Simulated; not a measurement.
**CH6AlBO: reading failed and doubtful runs**

Aim: try 3 inputs for CH6AlBO as typed, read how each ends, and find what has to change.

Method: the settings change from run to run; program: unnamed code, Gaussian basis.

## Step 1: The relaxed structure

The geometry comes from an earlier relaxation with PBE0-D4 in a triple-zeta def2 set; it is a stationary point, not always the lowest conformer.

SMILES `[BH2][AlH][O]C`, 10 atoms, charge 0, spin multiplicity 1.

Atoms are counted from 1 here; the program's logs count them from 0.

Bond lengths: B1–Al2 2.129 Å, B1–H5 1.200 Å, B1–H6 1.200 Å, Al2–O3 1.693 Å, Al2–H7 1.586 Å, O3–C4 1.395 Å, C4–H8 1.095 Å, C4–H9 1.095 Å, C4–H10 1.099 Å. Angles: Al2–B1–H5 122.9°, Al2–B1–H6 122.9°, H5–B1–H6 114.2°, B1–Al2–O3 120.5°, B1–Al2–H7 124.9°, O3–Al2–H7 114.6°, Al2–O3–C4 134.4°, O3–C4–H8 110.2°, O3–C4–H9 110.3°, O3–C4–H10 112.9°, H8–C4–H9 107.8°, H8–C4–H10 107.7°, H9–C4–H10 107.8°.

## Step 2: Input 1

in.yaml reads:

```yaml
crystal:
  periodic: [false, false, false]
  atoms:
    - {symbol: B, position_ang: [-1.772083, 0.832338, -0.896109]}
    - {symbol: Al, position_ang: [0.178501, 0.227248, -1.147675]}
    - {symbol: O, position_ang: [1.269462, -0.440592, -0.211778]}
    - {symbol: C, position_ang: [1.112349, -0.830556, 1.315164]}
    - {symbol: H, position_ang: [-1.972293, 2.167933, -0.192991]}
    - {symbol: H, position_ang: [-2.800392, 0.163181, -0.737784]}
    - {symbol: H, position_ang: [0.680277, 0.249203, -2.703170]}
    - {symbol: H, position_ang: [1.218775, -1.690051, 1.188535]}
    - {symbol: H, position_ang: [1.911240, -0.268778, 1.627337]}
    - {symbol: H, position_ang: [0.389211, -0.347951, 1.611887]}
basis:
  gaussian: {orbitals: "6-31G*"}
total_charge: 1
magnetization: {spin_polarized: true, initial_magnetization: 1}
hamiltonian: {xc: {name: HF}, dispersion: rvv10}
accuracy: high
scf: {lower_state_search: full}
```

Launch:

```bash
$ dft run in.yaml --threads 2 --pin off --events-out ev --progress --plain --max-ram 4352MiB
```

What it wrote:

```text
Error: inconsistent input (hamiltonian.dispersion, hamiltonian.xc): `dispersion: rvv10` has no transferable b for PBE exchange — Sabatini et al. (2013) fitted b=6.3 to rPW86, and the PBE refits of Peng & Perdew (2017) are task-dependent (b=6.6 S22 / b=10.0 layered). Use `xc: {exchange: rpw86, correlation: pbe}` for the original rVV10 or `xc: r2scan` for the r²SCAN+rVV10 pairing
```

It took 0.05 s on 2 threads of Arm Neoverse V1, shared host.

What is wrong: Refused before any calculation. The dispersion term doesn't go with the functional. It also asks for charge 1 and multiplicity 2, another species or state than the molecule above. Its coordinates are also moved off the relaxed structure. To mend it, leave the dispersion key out, or pick one that has parameters for this functional, and set charge and spin to those of the species named.

## Step 3: Input 2

in.yaml reads:

```yaml
crystal:
  periodic: [false, false, false]
  atoms:
    - {symbol: B, position_ang: [-1.737528, 0.880208, -0.735492]}
    - {symbol: Al, position_ang: [0.228523, 0.095595, -1.298330]}
    - {symbol: O, position_ang: [1.222431, -0.475063, -0.345230]}
    - {symbol: C, position_ang: [1.213452, -0.735658, 1.297900]}
    - {symbol: H, position_ang: [-2.114424, 2.087659, -0.238224]}
    - {symbol: H, position_ang: [-2.828879, 0.109533, -0.673204]}
    - {symbol: H, position_ang: [0.605755, 0.340115, -2.838200]}
    - {symbol: H, position_ang: [1.496572, -1.770469, 1.381902]}
    - {symbol: H, position_ang: [2.013193, -0.182396, 1.785042]}
    - {symbol: H, position_ang: [0.163467, -0.375038, 1.790073]}
basis:
  gaussian: {orbitals: aug-pcseg-2, point_charges: [{charge: -1.00, position_ang: [5.223, -0.579, -0.969]}]}
hamiltonian: {xc: {name: HF}}
correlation: {method: mp2, frozen_orbitals: {B: 0}}
output: {forces: true}
```

Launched as before.

What it wrote:

```text
Functional definition: HF
  name "HF"
  cite "Fock, Z. Phys. 61, 126 (1930) doi:10.1007/BF01340294"
  parent pbe
  exchange = exact_x
  correlation = 0
Error: "frozen_orbitals" has no count for Al
```

Run time: 0.05 s. Hardware: 2 threads of Arm Neoverse V1, shared host.

Diagnosis: The program refused the input. Frozen orbitals are typed for one element alone, and the program wants a count for each. Its coordinates are also moved off the relaxed structure. Cure: leave frozen_orbitals out, or give every element a count that its core really has, and remove the point charge.

## Step 4: Input 3

in.yaml reads:

```yaml
crystal:
  periodic: [false, false, false]
  atoms:
    - {symbol: B, position_ang: [-1.791788, 0.889517, -0.660644]}
    - {symbol: Al, position_ang: [0.122699, 0.209580, -1.297562]}
    - {symbol: O, position_ang: [1.204993, -0.471666, -0.187741]}
    - {symbol: C, position_ang: [1.163015, -0.732546, 1.181948]}
    - {symbol: H, position_ang: [-1.995988, 2.015089, -0.297640]}
    - {symbol: H, position_ang: [-2.765148, 0.187446, -0.656488]}
    - {symbol: H, position_ang: [0.662248, 0.282984, -2.787650]}
    - {symbol: H, position_ang: [1.302503, -1.802797, 1.368407]}
    - {symbol: H, position_ang: [1.968314, -0.196074, 1.695161]}
    - {symbol: H, position_ang: [0.212354, -0.432832, 1.645112]}
basis:
  gaussian: {orbitals: ANO-RCC-VTZP, fitting: {mean_field: cc-pVTZ-jkfit}}
magnetization: {spin_polarized: true, initial_magnetization: 1}
hamiltonian: {xc: {name: r2SCANh}}
```

Same command.

What it wrote:

```text
Error: a molecule whose nuclei and cores have a total charge of 38 cannot have a net charge of 0 together with 1 unpaired electrons
```

Wall time 0.05 s (2 threads of Arm Neoverse V1, shared host).

Diagnosis: Refused before any calculation. The number of unpaired electrons doesn't fit the electron count. Fix: make charge and initial_magnetization agree: an even electron count takes an even number of unpaired electrons.

## Step 5: Summary

| input | level | ended | cause | time |
| --- | --- | --- | --- | --- |
| 1 | HF/6-31G* | refused | the dispersion term doesn't go with the functional | 0.05 s |
| 2 | MP2/aug-pcseg-2 | refused | frozen orbitals are typed for one element alone, and the program wants a count for each | 0.05 s |
| 3 | r2SCANh/ANO-RCC-VTZP | refused | the number of unpaired electrons doesn't fit the electron count | 0.05 s |

In words: 3 refused. A refusal costs next to no computing time.
